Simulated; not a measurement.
# Sb2O3 (Senarmontite): further runs on the relaxed cell

Aim: for Sb2O3 (Senarmontite), relax it again with other functionals.

Computed with an electronic-structure code (DFT PBE+D3(BJ), scalar-relativistic, plane waves, PAW, unless a step's input says otherwise).

**What is known from experiment.**

Antimony trioxide, Sb₂O₃ (senarmontite, cubic α phase)

Senarmontite is the cubic form of Sb₂O₃, space group Fd-3m, a molecular crystal built of Sb₄O₆ cages. It is the stable form at room temperature; orthorhombic valentinite is the high-temperature form.

Raman spectra of the bulk material, excited at 532 nm, show an F₂g mode of Sb–O–Sb bending at about 188.8 cm⁻¹ and an A_g mode of Sb–O–Sb stretching at about 252.9 cm⁻¹ [3]. Both are internal modes of the cage, and both move to higher wavenumber as the crystal is thinned to flakes [3].

Room-temperature micro-Raman spectroscopy of oxide crystals in a sprayed, very heterogeneous antimony sulfide layer gave sharp peaks at 83, 119, 190, 255, 374 and 452 cm⁻¹, attributed to the cubic oxide [2]. In a Sb₂Se₃ film, an additional peak at 253 cm⁻¹ was linked to α-Sb₂O₃; it vanished when tellurium was introduced during selenization [1].

The values for the stretching mode thus span about 2 cm⁻¹, and the two for the bending mode differ by about 1 cm⁻¹. For comparison with a calculation on the ideal crystal, the bulk values are preferable, since the others come from oxide inside films of another compound.

In the infrared, a band at 729 cm⁻¹, measured on hydrothermal Sb₂Se₃ powder in a KBr pellet, was assigned to Sb–O stretching of Sb₂O₃ present as a second phase [4]. Because the crystal is centrosymmetric, this band should be compared with a calculated infrared-active F₁u mode, not with any of the Raman modes.

Sources

[1] "Tellurium Doping Inducing Defect Passivation for Highly Effective Antimony Selenide Thin Film Solar Cell" (2023, doi:10.3390/nano13071240)
[2] "Sb2S3 grown by ultrasonic spray pyrolysis and its application in a hybrid solar cell" (2016, doi:10.3762/bjnano.7.158)
[3] "Two-dimensional inorganic molecular crystals" (2019, doi:10.1038/s41467-019-12569-9)
[4] "Sb2Se3 assembling Sb2O3@ attapulgite as an emerging composites for catalytic hydrogenation of p-nitrophenol" (2017, doi:10.1038/s41598-017-03281-z)

This is context; the session makes no direct comparison.

**1. Starting point**

The structure is cubic, space group Fd-3m (No. 227). The conventional cell has a = 11.118 Å, b = 11.118 Å, c = 11.118 Å, α = 90.00°, β = 90.00°, γ = 90.00°. Sb (site symmetry 3m) has 3 O at 2.01 Å as nearest neighbours. O (site symmetry 2mm) is surrounded by 2 Sb at 2.01 Å.

Structure file:

```
Sb O
1.0
     0.00000    5.55907    5.55907
     5.55907    0.00000    5.55907
     5.55907    5.55907    0.00000
Sb O
8 12
Direct
  0.88318 0.88318 0.88318
  0.89954 0.36682 0.36682
  0.88318 0.88318 0.35046
  0.36682 0.89954 0.36682
  0.35046 0.88318 0.88318
  0.36682 0.36682 0.36682
  0.88318 0.35046 0.88318
  0.36682 0.36682 0.89954
  0.80933 0.19067 0.19067
  0.44067 0.05933 0.44067
  0.19067 0.80933 0.80933
  0.05933 0.44067 0.05933
  0.19067 0.80933 0.19067
  0.44067 0.44067 0.05933
  0.80933 0.19067 0.80933
  0.05933 0.05933 0.44067
  0.44067 0.05933 0.05933
  0.19067 0.19067 0.80933
  0.05933 0.44067 0.44067
  0.80933 0.80933 0.19067
```

This cell was relaxed beforehand with the same method: volume 17.18 Å³/atom, gap on the mesh 3.07 eV.

**2. Relaxing with PBEsol**

The input, input.yaml:

```yaml
crystal:
  lattice:
    - [0.0, 5.5590686622, 5.5590686622]
    - [5.5590686622, 0.0, 5.5590686622]
    - [5.5590686622, 5.5590686622, 0.0]
  atoms:
    - { symbol: Sb, position: [0.883181011, 0.883181011, 0.883181011] }
    - { symbol: Sb, position: [0.8995430331, 0.366818989, 0.366818989] }
    - { symbol: Sb, position: [0.883181011, 0.883181011, 0.3504569669] }
    - { symbol: Sb, position: [0.366818989, 0.8995430331, 0.366818989] }
    - { symbol: Sb, position: [0.3504569669, 0.883181011, 0.883181011] }
    - { symbol: Sb, position: [0.366818989, 0.366818989, 0.366818989] }
    - { symbol: Sb, position: [0.883181011, 0.3504569669, 0.883181011] }
    - { symbol: Sb, position: [0.366818989, 0.366818989, 0.8995430331] }
    - { symbol: O, position: [0.8093298268, 0.1906701732, 0.1906701732] }
    - { symbol: O, position: [0.4406701732, 0.0593298268, 0.4406701732] }
    - { symbol: O, position: [0.1906701732, 0.8093298268, 0.8093298268] }
    - { symbol: O, position: [0.0593298268, 0.4406701732, 0.0593298268] }
    - { symbol: O, position: [0.1906701732, 0.8093298268, 0.1906701732] }
    - { symbol: O, position: [0.4406701732, 0.4406701732, 0.0593298268] }
    - { symbol: O, position: [0.8093298268, 0.1906701732, 0.8093298268] }
    - { symbol: O, position: [0.0593298268, 0.0593298268, 0.4406701732] }
    - { symbol: O, position: [0.4406701732, 0.0593298268, 0.0593298268] }
    - { symbol: O, position: [0.1906701732, 0.1906701732, 0.8093298268] }
    - { symbol: O, position: [0.0593298268, 0.4406701732, 0.4406701732] }
    - { symbol: O, position: [0.8093298268, 0.8093298268, 0.1906701732] }
basis:
  ecutwfc: 420
kpoints:
  mp_grid: { grid: [4, 4, 4] }
hamiltonian:
  xc: pbesol
scf:
  occupations: { method: gaussian, width: 0.02 }
output:
  forces: true
  stress: true
  eigenvalues: true
relax:
  adjacent_minimum: "off"
  f_tol: 0.005
  max_steps: 50
  cell: { stress_tol: 0.05 }
```

Launch:

```sh
> dft run input.yaml --threads 8 --pin off --max-ram 22528MiB --backend cpu --events-out ev --progress --plain --runs-dir out
```

The program printed:

```text
Warning: RAYON_NUM_THREADS=8 ignored (pool sized by the plan → 8); use --threads N
Engine: dft, aarch64-unknown-linux-gnu
Pseudopotentials: kind: paw
Pseudopotential: Sb, paw, valence charge 15, recommended cutoff 420 eV (normal), Sb.paw
Pseudopotential: O, paw, valence charge 6, recommended cutoff 420 eV (normal), O.paw
Functional definition: PBEsol
  exchange = pbesol_x
  correlation = pbesol_c
Crystal: 20 atoms, lattice volume = 343.587 Å³
Basis set: ecut = 420 eV, 6735 PW (Γ), exchange–correlation on 108×108×108 points (8 copies of the dense FFT grid, shifted against one another)
Bands: 116, of which v1, the nominal top of the filled ones, is band 96 counted from 1 (95 counted from 0)
Symmetry: 48 space group operations
Space group: Fd-3m (ITA 227), of the structure as read, at distance tolerance 7.0e-5 Å
k-points: 8 of 64
Non-local potential: Sb, projectors of the file, l = 0: 2, l = 1: 2, l = 2: 2, l = 3: 2
Non-local potential: O, projectors of the file, l = 0: 2, l = 1: 2, l = 2: 1
PAW form: soft (Blöchl's): semilocal exchange-correlation on the pseudo side does not see the compensation charge
PAW frozen core: Sb, regenerated for the run's functional, and the local potential with it (the file was generated under x = pbe(κ = 0.804, μ = 0.2195149727645171), c = pbe(β = 0.06672455060314922))
PAW frozen core: O, regenerated for the run's functional, and the local potential with it (the file was generated under x = pbe(κ = 0.804, μ = 0.2195149727645171), c = pbe(β = 0.06672455060314922))
PAW one-centre angular grid: Sb, 590 points (default); XC on 64 Gauss nodes
PAW one-centre angular grid: O, 110 points (default); XC on 64 Gauss nodes
Initial density: superposition of atomic densities (neutral atoms: chi_scale 0, normalization atom), corrected by the library's trained network
Initial wavefunctions: pseudopotential atomic-orbital guess
Functional: x = pbesol(κ = 0.804, μ = 0.12345679012345678), c = pbesol(β = 0.046)
SCF iter   1: F=—  HF=-57990.620442 eV  |F-HF|=—  |Δ(HF+E_count)|=         —  Δρ=1.36e-2  dr2=5.94e-1  ethr=1.77e-3  ⟨swp⟩=6.0  Hψ=3639  notcnv=0
preconditioner: auto → Resta (q_TF=auto, 2.476 Å⁻¹)  ε∞=2.8  [insulator: Δε(μ)=2.842 eV  Ē_g=20.679 eV  σ=0.020 eV  W_gap=1.00  n_scr=88 (ndim 8)  ℏωp=27.8 eV  f_vac=0.090  D(μ)=0.00/eV (n_scr^D=0)  ε∞_Penn≈2.8]
SCF iter   2: F=—  HF=-57990.484891 eV  |F-HF|=—  |Δ(HF+E_count)|=   1.36e-1  Δρ=4.32e-3  dr2=4.38e-2  ethr=3.09e-4  ⟨swp⟩=2.9  Hψ=1651  notcnv=0  defer=102
SCF iter   3: F=—  HF=-57990.475348 eV  |F-HF|=—  |Δ(HF+E_count)|=   9.54e-3  Δρ=1.02e-3  dr2=2.44e-3  ethr=2.28e-5  ⟨swp⟩=2.2  Hψ=1305  notcnv=0  defer=102
SCF iter   4: F=—  HF=-57990.476959 eV  |F-HF|=—  |Δ(HF+E_count)|=   1.61e-3  Δρ=2.29e-4  dr2=1.85e-4  ethr=1.27e-6  ⟨swp⟩=2.0  Hψ=1643  notcnv=0  defer=102
SCF iter   5: F=—  HF=-57990.477268 eV  |F-HF|=—  |Δ(HF+E_count)|=   3.08e-4  Δρ=6.82e-5  dr2=2.56e-5  ethr=9.64e-8  ⟨swp⟩=2.2  Hψ=1414  notcnv=0  defer=102
SCF iter   6: F=—  HF=-57990.477247 eV  |F-HF|=—  |Δ(HF+E_count)|=   2.03e-5  Δρ=2.26e-5  dr2=3.04e-6  ethr=1.33e-8  ⟨swp⟩=2.8  Hψ=1490  notcnv=0  defer=102
SCF iter   7: F=—  HF=-57990.477256 eV  |F-HF|=—  |Δ(HF+E_count)|=   8.38e-6  Δρ=6.29e-6  dr2=1.45e-7  ethr=1.58e-9  ⟨swp⟩=2.2  Hψ=1374  notcnv=0  defer=102
SCF iter   8: F=-57990.477256 eV  HF=-57990.477256 eV  |F-HF|=9.83e-9  |Δ(HF+E_count)|=   1.05e-7  Δρ=1.58e-6  dr2=1.29e-8  ethr=5.21e-11  ⟨swp⟩=10.0  Hψ=4514  notcnv=0
SCF 1 converged in 8 iterations: F = -57990.477256 eV  dr2 = 1.29e-8
relax step   1: F+E_penalty+E_count = -57990.47725596 eV  Δ(F+E_penalty+E_count) = +0.000e0 eV  max|allowed force component| = 1.989e-1 eV/Å  Δτ_max = 0.0000 Å  P = -1.839 GPa  Ω = 343.587 Å³  (8 SCF iters, dr2 threshold 1.00e-7 eV, accepted)
[... from here on, the SCF cycles and remarks between the steps are left out ...]
relax step   2: F+E_penalty+E_count = -57990.51619485 eV  Δ(F+E_penalty+E_count) = -3.894e-2 eV  max|allowed force component| = 1.313e-1 eV/Å  Δτ_max = 0.0188 Å  P = +0.878 GPa  Ω = 333.230 Å³  energy of the carried Pulay correction = +3.261e-2 eV  (6 SCF iters, dr2 threshold 2.00e-6 eV, accepted)
relax step   3: F+E_penalty+E_count = -57990.52196043 eV  Δ(F+E_penalty+E_count) = -5.766e-3 eV  max|allowed force component| = 5.916e-2 eV/Å  Δτ_max = 0.0141 Å  P = -0.260 GPa  Ω = 338.267 Å³  energy of the carried Pulay correction = +1.663e-2 eV  (6 SCF iters, dr2 threshold 1.93e-6 eV, accepted)
relax step   4: F+E_penalty+E_count = -57990.52279357 eV  Δ(F+E_penalty+E_count) = -8.331e-4 eV  max|allowed force component| = 5.920e-3 eV/Å  Δτ_max = 0.0065 Å  P = -0.015 GPa  Ω = 338.807 Å³  energy of the carried Pulay correction = +1.493e-2 eV  (6 SCF iters, dr2 threshold 2.19e-7 eV, accepted)
relax step   5: F+E_penalty+E_count = -57990.52179158 eV  Δ(F+E_penalty+E_count) = +1.002e-3 eV  max|allowed force component| = 1.102e-3 eV/Å  Δτ_max = 0.0013 Å  P = +0.005 GPa  Ω = 339.149 Å³  energy of the carried Pulay correction = +1.385e-2 eV  (6 SCF iters, dr2 threshold 2.19e-9 eV, accepted)
relax step   6: F+E_penalty+E_count = -57990.50976297 eV  Δ(F+E_penalty+E_count) = +1.203e-2 eV  max|allowed force component| = 1.190e-3 eV/Å  Δτ_max = 0.0000 Å  P = -0.057 GPa  Ω = 339.149 Å³  stress off target by 5.72e-2 GPa  SCF on the basis re-selected at this cell (its energy is not comparable with the rows above)  (5 SCF iters)
relax step   7: F+E_penalty+E_count = -57990.51171208 eV  Δ(F+E_penalty+E_count) = -1.949e-3 eV  max|allowed force component| = 6.742e-4 eV/Å  Δτ_max = 0.0015 Å  P = -0.006 GPa  Ω = 338.556 Å³  energy of the carried Pulay correction = +1.833e-3 eV  (6 SCF iters, dr2 threshold 8.19e-9 eV, accepted)
relax step   8: F+E_penalty+E_count = -57990.50998677 eV  Δ(F+E_penalty+E_count) = +1.725e-3 eV  max|allowed force component| = 6.534e-4 eV/Å  Δτ_max = 0.0000 Å  P = -0.011 GPa  Ω = 338.556 Å³  stress off target by 1.07e-2 GPa  SCF on the basis re-selected at this cell (its energy is not comparable with the rows above)  (5 SCF iters)
basis re-selected at this cell: Δ(F+E_penalty+E_count) = +1.725e-3 eV, ΔP = -0.004 GPa vs the last step (what re-selecting the basis moved, of the pressure what is left beyond the Pulay correction that the steps carried, after the strain that the cell walked since its last selection, with what the two solves' SCF thresholds leave and, on support functions, any second-order correction that the steps lacked; it is no measure of the basis error at this ecutwfc). This SCF's stress stands 1.07e-2 GPa from its target on what of the cell is left free (relax.cell.stress_tol is 5.00e-2 GPa) and its largest allowed force component is 6.53e-4 eV/Å (relax.f_tol is 5.00e-3 eV/Å): within both
SCF converged after 5 iterations
Free energy (F): -57990.509987 eV
Harris-Foulkes:  -57990.509987 eV  (|F-HF|=1.31e-10)
Internal energy: -57990.509987 eV  (E = F + TS)
E sigma→0 (E₀):  -57990.509987 eV
Fermi energy:    8.368399 eV
--- Per-component energies (eV) ---
  E_band       = -1594.399099
  E_kinetic    = 3756.804267
  E_local      = -19317.182820  (includes V_loc(G=0)·N_el)
  E_nonlocal   = 3507.920229
  E_hartree    = 8371.541156
  E_xc         = -1970.749217
  E_vxc        = -1890.209481  (∫ρ·V_xc dr)
  E_paw        = -37834.515888  (= ΣΔE_a)
  E_vpaw       = -4394.843586  (= ΣTr[D̂ρ^β])
  E_aug_tail   = 0.029476  (compensation charges beyond the density's cutoff)
  E_ewald      = -14507.435501
  E_core_change = 3.078311  (= ΣΔE_core)
  E_smearing   = -0.000000  (= −TS)
  E_closure    = 0.000000  (closes the sum)
  Σ components = -57990.509987   (vs F -57990.509987, Δ=0.00e0)
--- Forces (eV/Å), atoms counted from 1 ---
  atom   1  Sb    -0.00013008    -0.00013008    -0.00013008
  atom   2  Sb     0.00013008    -0.00013008    -0.00013008
  atom   3  Sb     0.00013008     0.00013008    -0.00013008
  atom   4  Sb    -0.00013008     0.00013008    -0.00013008
  atom   5  Sb    -0.00013008     0.00013008     0.00013008
  atom   6  Sb     0.00013008     0.00013008     0.00013008
  atom   7  Sb     0.00013008    -0.00013008     0.00013008
  atom   8  Sb    -0.00013008    -0.00013008     0.00013008
  atom   9  O      0.00065341     0.00000000     0.00000000
  atom  10  O      0.00000000     0.00065341     0.00000000
  atom  11  O     -0.00065341     0.00000000    -0.00000000
  atom  12  O      0.00000000    -0.00065341     0.00000000
  atom  13  O      0.00000000     0.00065341    -0.00000000
  atom  14  O     -0.00000000    -0.00000000     0.00065341
  atom  15  O     -0.00000000    -0.00065341    -0.00000000
  atom  16  O     -0.00000000     0.00000000    -0.00065341
  atom  17  O     -0.00065341    -0.00000000    -0.00000000
  atom  18  O      0.00000000    -0.00000000     0.00065341
  atom  19  O      0.00065341    -0.00000000    -0.00000000
  atom  20  O      0.00000000     0.00000000    -0.00065341
  max |Σ_I F_I| component: 3.53e-17 eV/Å
--- Stress (GPa, compression-positive) ---
       -0.010738       0.000000      -0.000000
       -0.000000      -0.010738       0.000000
       -0.000000       0.000000      -0.010738
  P = ⅓ Tr σ = -0.0107 GPa (-0.107 kbar)
--- Band table (eV; the first three rows and the last of 8) ---
  k-point 0: bands = ["-21.0348", "-21.0348", "-21.0005", "-21.0005", "-20.9987", "-20.9987", "-20.9987", "-20.9845", "-20.9845", "-20.9845", "-20.9466", "-20.9466", "-20.9466", "-20.9325", "-20.9325", "-20.9325", "-20.8589", "-20.8589", "-20.8589", "-20.8517", "-20.8517", "-20.8517", "-20.8499", "-20.8499", "-20.8494", "-20.8494", "-20.8281", "-20.8281", "-20.8281", "-20.8253", "-20.8253", "-20.8253", "-20.8045", "-20.7906", "-20.7818", "-20.7818", "-20.7818", "-20.7774", "-20.7774", "-20.7774", "-11.7767", "-10.8985", "-10.3399", "-10.3399", "-10.3399", "-10.3344", "-10.3344", "-10.3344", "-10.0261", "-10.0261", "-9.4466", "-9.4466", "-1.8290", "-1.8290", "-1.8290", "-1.0872", "-1.0872", "-1.0872", "0.4984", "1.6110", "1.8840", "1.8840", "1.8840", "2.4496", "2.7701", "2.7701", "2.7701", "3.3674", "3.3674", "3.3674", "3.6428", "3.6428", "3.6428", "4.5117", "4.9213", "4.9213", "5.0310", "5.0310", "5.0310", "5.0487", "5.0487", "5.1324", "5.1324", "5.1324", "6.0963", "6.0963", "6.0963", "6.4069", "6.4069", "6.4069", "6.5189", "6.5189", "6.5189", "6.6369", "6.6369", "6.6369", "9.8542", "9.8542", "9.8542", "10.5510", "10.5510", "11.3999", "11.5893", "12.4258", "12.4258", "12.5210", "12.5210", "12.5210", "14.2702", "14.2702", "14.2702", "14.4899", "14.4899", "14.4899", "14.6957", "14.6957"]
[... 3 lines left out ...]
--- Relaxed structure (6 steps of the walk, 6 accepted, 2 SCFs on fresh bases) ---
  F+E_penalty+E_count = -57990.50998677 eV   max|allowed force component| = 6.534e-4 eV/Å   (the final SCF, on the basis selected at the relaxed cell)
  cell:  # Å, volume = 338.5562 Å³
    - [-1.3494774224206486e-33, 5.531805672615603, 5.531805672615603]
    - [5.531805672615603, 1.3311659291774302e-33, 5.531805672615603]
    - [5.531805672615603, 5.531805672615603, -1.4322772323717444e-33]
  atoms:
    - { symbol: Sb, position: [0.8832283264273624, 0.8832283264273624, 0.8832283264273624] }
    - { symbol: Sb, position: [0.8996849792820872, 0.3667716735726375, 0.3667716735726375] }
    - { symbol: Sb, position: [0.8832283264273624, 0.8832283264273624, 0.35031502071791265] }
    - { symbol: Sb, position: [0.3667716735726375, 0.8996849792820872, 0.3667716735726375] }
    - { symbol: Sb, position: [0.35031502071791265, 0.8832283264273624, 0.8832283264273625] }
    - { symbol: Sb, position: [0.3667716735726375, 0.3667716735726375, 0.3667716735726375] }
    - { symbol: Sb, position: [0.8832283264273624, 0.35031502071791265, 0.8832283264273625] }
    - { symbol: Sb, position: [0.3667716735726375, 0.3667716735726375, 0.8996849792820872] }
    - { symbol: O, position: [0.8094889482799816, 0.19051105172001825, 0.1905110517200182] }
    - { symbol: O, position: [0.44051105172001825, 0.05948894827998169, 0.44051105172001825] }
    - { symbol: O, position: [0.19051105172001837, 0.8094889482799815, 0.8094889482799814] }
    - { symbol: O, position: [0.05948894827998172, 0.44051105172001825, 0.05948894827998172] }
    - { symbol: O, position: [0.19051105172001825, 0.8094889482799816, 0.1905110517200182] }
    - { symbol: O, position: [0.44051105172001825, 0.44051105172001825, 0.05948894827998169] }
    - { symbol: O, position: [0.8094889482799815, 0.19051105172001837, 0.8094889482799814] }
    - { symbol: O, position: [0.059488948279981704, 0.059488948279981704, 0.44051105172001825] }
    - { symbol: O, position: [0.44051105172001825, 0.05948894827998172, 0.05948894827998172] }
    - { symbol: O, position: [0.19051105172001825, 0.19051105172001825, 0.8094889482799816] }
    - { symbol: O, position: [0.05948894827998169, 0.44051105172001825, 0.44051105172001825] }
    - { symbol: O, position: [0.8094889482799815, 0.8094889482799815, 0.19051105172001837] }
```

Wall time 29 s (8 threads of Arm Neoverse V1, shared host); peak memory 1.6 GiB.

The steps of the relaxation:

```csv
step,energy from step 1 (eV/cell),largest force component (eV/Å),pressure (GPa),volume (Å³)
1,0.0000,0.1989,-1.84,343.59
2,-0.0389,0.1313,0.88,333.23
3,-0.0447,0.0592,-0.26,338.27
4,-0.0455,0.0059,-0.02,338.81
5,-0.0445,0.0011,0.00,339.15
6,-0.0325,0.0012,-0.06,339.15
7,-0.0345,0.0007,-0.01,338.56
8,-0.0327,0.0007,-0.01,338.56
```

Step 1 is the start. Steps 6, 8 each repeat the geometry before them on a plane-wave basis chosen anew, so the energy can jump there without any move.

|  | before | after | change |
| --- | --- | --- | --- |
| a (Å) | 7.862 | 7.823 | -0.5 % |
| b (Å) | 7.862 | 7.823 | -0.5 % |
| c (Å) | 7.862 | 7.823 | -0.5 % |
| volume (Å³/atom) | 17.18 | 16.93 | -1.5 % |
| shortest distance (Å) | 2.012 | 2.001 | -0.5 % |
| space group (0.01 Å) | Fd-3m | Fd-3m | same |

The run keeps the 48 symmetry operations of the start, so it could not have lowered the symmetry.

(Part 1 of 4 ends here.)
